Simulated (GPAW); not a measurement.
## As2Se: relaxation of cell and atoms with PBEsol

Crystal: As2Se.

```xyz
6
Lattice="-3.5294 3.5294 2.6536 3.5294 -3.5294 2.6536 3.5294 3.5294 -2.6536" Properties=species:S:1:pos:R:3 pbc="T T T"
Se    3.5294    0.0000    1.3268
Se    0.0000    0.0000    2.6536
As   -1.7647    3.5294    1.9902
As    1.7647    3.5294    1.9902
As    0.0000    1.7647    0.6634
As    0.0000    5.2941    0.6634
```

The cell comes from a database or a generator and needn't be the stable form of this composition.

```json
{
 "Program": "GPAW 26.7.0",
 "Task": "relaxation of cell and atoms",
 "Functional": "PBEsol",
 "Potentials or basis": "PAW data sets generated in the run's folder for this functional",
 "Cutoff": "600 eV",
 "Basis": "pw",
 "k mesh": "4 × 4 × 4",
 "Occupations": "fermi-dirac, width 0.05 eV",
 "Spin": "no spin polarisation",
 "Target pressure": "2 GPa",
 "Maxiter": "150",
 "Optimizer": "BFGS",
 "Fmax": "0.02 eV/Å",
 "Max steps": "60",
 "Convergence": "density=1e-05 forces=0.0001"
}
```

```json
{
 "Relaxed volume": "20.35 Å³/atom",
 "Relaxed cell": "a = 5.500 Å, b = 5.500 Å, c = 5.500 Å, α = 102.88°, β = 102.88°, γ = 123.65°",
 "Space group after relaxing (to 0.05 Å)": "I4_1/amd (No. 141)",
 "Energy change on relaxing (the enthalpy is what falls)": "-11.2 meV/atom",
 "Ionic steps": "8",
 "Pressure after relaxing": "2.0 GPa",
 "Band gap on the k mesh": "none (metal or under the smearing width)"
}
```

The path:
| step | energy change (eV) | largest force (eV/Å) | pressure (GPa) | volume (Å³) |
| --- | --- | --- | --- | --- |
| 1 | 0.0000 | 0.0000 | -3.83 | 132.22 |
| 2 | -0.0178 | 0.0000 | -3.46 | 131.46 |
| 3 | -0.0591 | 0.0000 | 2.53 | 121.96 |
| 4 | -0.0713 | 0.0000 | 1.89 | 122.81 |
| 5 | -0.0709 | 0.0000 | 1.91 | 122.76 |
| 6 | -0.0652 | 0.0000 | 2.23 | 122.05 |
| 7 | -0.0654 | 0.0000 | 2.17 | 122.00 |
| 8 | -0.0670 | 0.0000 | 2.03 | 122.10 |

Final structure:
```
CELL_PARAMETERS angstrom
-3.42834 3.42834 2.59720
3.42834 -3.42834 2.59720
3.42834 3.42834 -2.59720
ATOMIC_POSITIONS crystal
Se 0.25000 0.75000 0.50000
Se 0.50000 0.50000 0.00000
As 0.87500 0.12500 0.25000
As 0.87500 0.62500 0.75000
As 0.37500 0.12500 0.25000
As 0.87500 0.12500 0.75000
```

Levels at points of the mesh, in eV from the Fermi level:
| k point | band 14 | band 15 | band 16 | band 17 | band 18 | band 19 |
| --- | --- | --- | --- | --- | --- | --- |
| (0.00, 0.00, 0.00) | -3.13 | -3.13 | -1.05 | 2.57 | 3.13 | 3.19 |
| (0.50, 0.00, 0.50) | -1.63 | -0.59 | -0.11 | 0.15 | 0.46 | 1.60 |
| (0.50, 0.50, 0.00) | -1.59 | -1.28 | -1.28 | -0.12 | -0.12 | 1.86 |
| (0.50, 0.50, 0.50) | -0.83 | -0.41 | -0.41 | 0.46 | 0.46 | 0.47 |

Run time: 2.2 min on 1 thread of Intel(R) Xeon(R) Platinum 8488C (Sapphire Rapids), on a shared host, peak memory 0.27 GiB.

Caveat: the k mesh is coarse (spacing up to 0.37 Å⁻¹), so the values aren't converged; the real-space grid changes only in steps as the cell moves.
